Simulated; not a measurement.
# ZrH₂+ (doublet): the correlation ladder, def2-TZVP

How much of the correlation energy of ZrH₂+ (doublet) does each wave-function method recover here?

Method: def2-TZVP, core rule «outside noble gas», up to 4 orbitals frozen; program: unnamed code, Gaussian basis.

The runs, in order: UHF; CCSD(T) on ROHF; CCSD(T) on UHF; CISD; CCSDT(Q) on ROHF; CCSDT(Q) on UHF; CISDTQ; CCSDTQ on ROHF; Full CI.

16 further runs of the same task are left out: 10 for a known fault of the program, 2 that didn't finish, 4 set aside as unsound or not needed.

### Step 1. The geometry

The geometry is a PBE0/def2-TZVP stationary point (not a proven minimum) of the parent state, kept for this charge and spin. No spin-orbit coupling is included. Elements past krypton take def2 core potentials.

3 atoms, charge 1, spin multiplicity 2.

Atoms are counted from 1 here; the program's logs count them from 0.

Bond lengths: Zr1–H2 1.963 Å, Zr1–H3 1.963 Å. Angles: H2–Zr1–H3 180.0°.

In the tables R marks a restricted open-shell determinant and U an unrestricted one; energies count from the table's Hartree-Fock row.

### Step 2. UHF

File in.yaml:

```yaml
crystal:
  periodic: [false, false, false]
  atoms:
    - {symbol: Zr, position_ang: [0.000000, 0.000000, 0.000000]}
    - {symbol: H, position_ang: [0.000000, 0.000000, -1.963300]}
    - {symbol: H, position_ang: [0.000000, 0.000000, 1.963300]}
basis:
  gaussian: {orbitals: def2-TZVP}
total_charge: 1
magnetization: {spin_polarized: true, initial_magnetization: 1}
hamiltonian: {xc: hf}
output: {orbitals: {seedname: orbitals}}
```

Command:

```console
$ dft run in.yaml --threads 1 --pin off --events-out ev --progress --plain --max-ram 2816MiB --backend cpu
```

Standard output:

```text
Functional definition: HF
  name "HF"
  cite "Fock, Z. Phys. 61, 126 (1930) doi:10.1007/BF01340294"
  parent pbe
  exchange = exact_x
  correlation = 0
543 factors; their error is unknown
mean field evaluation 1: about -1285.1684 eV, gradient 1.2e1 eV
mean field evaluation 2: about -1286.6155 eV, gradient 3.7e0 eV
mean field evaluation 4: about -1286.7743 eV, gradient 5.4e-1 eV
mean field evaluation 8: about -1286.8754 eV, gradient 2.6e-1 eV
mean field evaluation 16: about -1286.8757 eV, gradient 4.8e-3 eV
mean field evaluation 32: about -1286.8756 eV, gradient 6.0e-2 eV
mean field evaluation 64: about -1286.8906 eV, gradient 2.6e-1 eV
mean field evaluation 96: about -1286.3949 eV, gradient 4.0e0 eV
mean field evaluation 128: about -1286.0283 eV, gradient 2.6e-1 eV
mean field evaluation 160: about -1287.0895 eV, gradient 1.1e-4 eV
mean field evaluation 192: about -1286.9688 eV, gradient 7.9e-1 eV
mean field -1287.92760808 eV, -47.3304666083 hartree, gradient 4.1e-5 eV, S^2 0.752872; 6 other end points of the search recorded, 0 dependent functions left out
reference -1287.92760808 eV, -47.3304666083 hartree; 7, 6 occupied and 45, 46 virtual orbitals, 543 factors
Total energy: -1287.92760808 eV, -47.3304666083 hartree
```

It took 1.6 s on 1 thread of AMD EPYC 7R13, shared host.

From the report: ⟨S²⟩ of the determinant 0.753 (pure doublet: 0.75).

### Step 3. CCSD(T) on ROHF

Edit in.yaml of step 2 so:

```diff
@@ -9,4 +9,4 @@
 total_charge: 1
-magnetization: {spin_polarized: true, initial_magnetization: 1}
-hamiltonian: {xc: hf}
-output: {orbitals: {seedname: orbitals}}
+magnetization: {spin_polarized: false, initial_magnetization: 1}
+correlation: {method: ccsd_t, electrons: outside_noble_gas}
+output: {forces: true}
```

Same command.

Standard output (excerpt; [...] marks lines left out):

```text
Functional definition: HF
  name "HF"
  cite "Fock, Z. Phys. 61, 126 (1930) doi:10.1007/BF01340294"
  parent pbe
[...]
466 factors; integrals over basis functions are off by at most 1.4e-3 eV
[...]
mean field -1287.87265505 eV, -47.3284471216 hartree, gradient 2.3e-6 eV, S^2 0.750000; 16 other end points of the search recorded, 0 dependent functions left out
[...]
determinant -1287.87265505 eV, -47.3284471216 hartree, with singles and doubles -1289.77639847 eV, -47.3984084020 hartree
determinant -1287.01783081 eV, -47.2970329102 hartree, with singles and doubles -1289.04834146 eV, -47.3716528003 hartree
determinant -1286.82154797 eV, -47.2898196490 hartree, with singles and doubles -1288.85030193 eV, -47.3643749818 hartree
determinant -1284.95230567 eV, -47.2211262615 hartree, with singles and doubles -1287.55979456 eV, -47.3169497107 hartree
determinant -1284.74406350 eV, -47.2134735029 hartree, with singles and doubles -1287.72771668 eV, -47.3231207349 hartree
4 core orbitals not correlated: weight in the atoms' cores, before any rotation towards them, 0.999 or more for the frozen orbitals, at most 0.000 for the correlated occupied ones
reference -1287.87265505 eV, -47.3284471216 hartree; 3, 2 occupied and 45, 46 virtual orbitals, 466 factors
second order -1.44906175 eV of doubles, -0.00099157 eV of singles
cycle   1  -1.86674809 eV  change   -1.2e-1 eV  update   1.9e-2
[...]
cycle  17  -1.88346218 eV  change    4.9e-8 eV  update   2.9e-7
perturbative correction -0.02369169 eV, -0.0008706535 hartree
[...]
Total energy: -1289.77980892 eV, -47.3985337336 hartree
Atom 0 at     0.000000     0.000000     0.000000 Å, force    -0.000000    -0.000000    -0.000000 eV/Å
Atom 1 at     0.000000     0.000000    -1.963300 Å, force    -0.000000    -0.000000     0.430747 eV/Å
Atom 2 at     0.000000     0.000000     1.963300 Å, force     0.000000     0.000000    -0.430747 eV/Å
Dipole moment:    -0.000000    -0.000000     0.000000 e Å
```

Wall time 6 s (1 thread of AMD EPYC 7R13, shared host).

From the report: correlation -1.9072 eV; T1 0.014; largest double amplitude 0.04.

### Step 4. CCSD(T) on UHF

Edit in.yaml of step 3 so:

```diff
@@ -9,3 +9,3 @@
 total_charge: 1
-magnetization: {spin_polarized: false, initial_magnetization: 1}
+magnetization: {spin_polarized: true, initial_magnetization: 1}
 correlation: {method: ccsd_t, electrons: outside_noble_gas}
```

The command is unchanged.

Standard output (excerpt; [...] marks lines left out):

```text
Functional definition: HF
  name "HF"
  cite "Fock, Z. Phys. 61, 126 (1930) doi:10.1007/BF01340294"
  parent pbe
[...]
466 factors; integrals over basis functions are off by at most 1.4e-3 eV
[...]
mean field -1287.92767587 eV, -47.3304690996 hartree, gradient 1.3e-6 eV, S^2 0.752872; 29 other end points of the search recorded, 0 dependent functions left out
determinant -1287.92767587 eV, -47.3304690996 hartree, with singles and doubles -1289.82882674 eV, -47.4003351051 hartree
determinant -1287.08960088 eV, -47.2996704115 hartree, with singles and doubles -1289.10628060 eV, -47.3737820243 hartree
determinant -1287.02238855 eV, -47.2972004042 hartree, with singles and doubles -1288.54822073 eV, -47.3532737025 hartree
determinant -1286.87580846 eV, -47.2918136851 hartree, with singles and doubles -1288.88300915 eV, -47.3655769501 hartree
[...]
determinant -1285.40401164 eV, -47.2377261497 hartree, with singles and doubles -1287.57356951 eV, -47.3174559306 hartree
4 core orbitals not correlated: weight in the atoms' cores, before any rotation towards them, 0.999 or more for the frozen orbitals, at most 0.000 for the correlated occupied ones
reference -1287.92767587 eV, -47.3304690996 hartree; 3, 2 occupied and 45, 46 virtual orbitals, 466 factors
second order -1.44647190 eV of doubles, -0.00000000 eV of singles
cycle   1  -1.87060423 eV  change   -9.3e-2 eV  update   1.5e-2
[...]
cycle  21  -1.87774001 eV  change    1.8e-8 eV  update   3.6e-7
perturbative correction -0.02352486 eV, -0.0008645225 hartree
[...]
Total energy: -1289.82894074 eV, -47.4003392947 hartree
Atom 0 at     0.000000     0.000000     0.000000 Å, force    -0.000000     0.000000     0.000000 eV/Å
Atom 1 at     0.000000     0.000000    -1.963300 Å, force    -0.000000    -0.000000     0.430066 eV/Å
Atom 2 at     0.000000     0.000000     1.963300 Å, force    -0.000000    -0.000000    -0.430066 eV/Å
Dipole moment:    -0.000000     0.000000     0.000000 e Å
```

Run time: 9 s. Hardware: 1 thread of AMD EPYC 7R13, shared host.

From the report: ⟨S²⟩ of the determinant 0.753 (pure doublet: 0.75); correlation -1.9013 eV; T1 0.012; largest double amplitude 0.04.

### Step 5. CISD

Edit in.yaml of step 4 so:

```diff
@@ -9,4 +9,3 @@
 total_charge: 1
-magnetization: {spin_polarized: true, initial_magnetization: 1}
-correlation: {method: ccsd_t, electrons: outside_noble_gas}
-output: {forces: true}
+magnetization: {spin_polarized: false, initial_magnetization: 1}
+correlation: {active_space: {ras: {orbitals: [2, 1, 45], electrons: 5, max_holes: 2, max_particles: 2}, fixed_orbitals: true}}
```

The command is unchanged.

Standard output:

```text
Functional definition: HF
  name "HF"
  cite "Fock, Z. Phys. 61, 126 (1930) doi:10.1007/BF01340294"
  parent pbe
  exchange = exact_x
  correlation = 0
466 factors; integrals over basis functions are off by at most 1.4e-3 eV
mean field evaluation 1: about -1285.2623 eV, gradient 1.6e1 eV
mean field evaluation 2: about -1285.2643 eV, gradient 1.6e1 eV
mean field evaluation 4: about -1286.8154 eV, gradient 8.7e-1 eV
mean field evaluation 8: about -1286.8216 eV, gradient 6.6e-3 eV
mean field evaluation 16: about -1287.0584 eV, gradient 1.8e0 eV
mean field evaluation 32: about -1287.8727 eV, gradient 1.3e-6 eV
mean field evaluation 64: about -1287.8656 eV, gradient 2.4e-1 eV
mean field evaluation 96: about -1286.8237 eV, gradient 1.6e-2 eV
mean field -1287.87265505 eV, -47.3284471216 hartree, gradient 2.3e-6 eV, S^2 0.750000; 12 other end points of the search recorded, 0 dependent functions left out
reference -1287.87265505 eV, -47.3284471216 hartree; 7, 6 occupied and 45, 46 virtual orbitals, 466 factors
state -1289.71878725 eV, -47.3962912287 hartree
Total energy: -1289.71878725 eV, -47.3962912287 hartree
```

Wall time 3 s (1 thread of AMD EPYC 7R13, shared host).

From the report: 3,637 determinants.

### Step 6. CCSDT(Q) on ROHF

Edit in.yaml of step 5 so:

```diff
@@ -10,2 +10,2 @@
 magnetization: {spin_polarized: false, initial_magnetization: 1}
-correlation: {active_space: {ras: {orbitals: [2, 1, 45], electrons: 5, max_holes: 2, max_particles: 2}, fixed_orbitals: true}}
+correlation: {method: ccsdt_q, electrons: outside_noble_gas}
```

Launched as before.

Standard output (excerpt; [...] marks lines left out):

```text
Functional definition: HF
  name "HF"
  cite "Fock, Z. Phys. 61, 126 (1930) doi:10.1007/BF01340294"
  parent pbe
[...]
817 factors; integrals over basis functions are off by at most 2.2e-7 eV
[...]
mean field -1287.87265791 eV, -47.3284472268 hartree, gradient 2.3e-6 eV, S^2 0.750000; 16 other end points of the search recorded, 0 dependent functions left out
[...]
determinant -1287.87265791 eV, -47.3284472268 hartree, with singles and doubles -1289.77641135 eV, -47.3984088751 hartree
determinant -1287.01783557 eV, -47.2970330852 hartree, with singles and doubles -1289.04835280 eV, -47.3716532171 hartree
determinant -1286.82154890 eV, -47.2898196830 hartree, with singles and doubles -1288.85031214 eV, -47.3643753572 hartree
determinant -1284.95231189 eV, -47.2211264901 hartree, with singles and doubles -1287.55980545 eV, -47.3169501111 hartree
determinant -1284.74406452 eV, -47.2134735404 hartree, with singles and doubles -1287.72772727 eV, -47.3231211239 hartree
4 core orbitals not correlated: weight in the atoms' cores, before any rotation towards them, 0.999 or more for the frozen orbitals, at most 0.000 for the correlated occupied ones
reference -1287.87265791 eV, -47.3284472268 hartree; 3, 2 occupied and 45, 46 virtual orbitals, 817 factors
second order -1.44907932 eV of doubles, -0.00099155 eV of singles
cycle   1  -1.74093653 eV  change   -2.9e-1 eV  update   4.7e-2
[...]
cycle  19  -1.91707083 eV  change    2.6e-7 eV  update   3.1e-7
perturbative correction -0.00038828 eV, -0.0000142692 hartree
Total energy: -1289.79011703 eV, -47.3989125496 hartree
```

It took 21 s on 1 thread of AMD EPYC 7R13, shared host; peak memory 0.35 GiB.

From the report: correlation -1.9175 eV; T1 0.014; largest double amplitude 0.05.

(Part 1 of 2 ends here.)
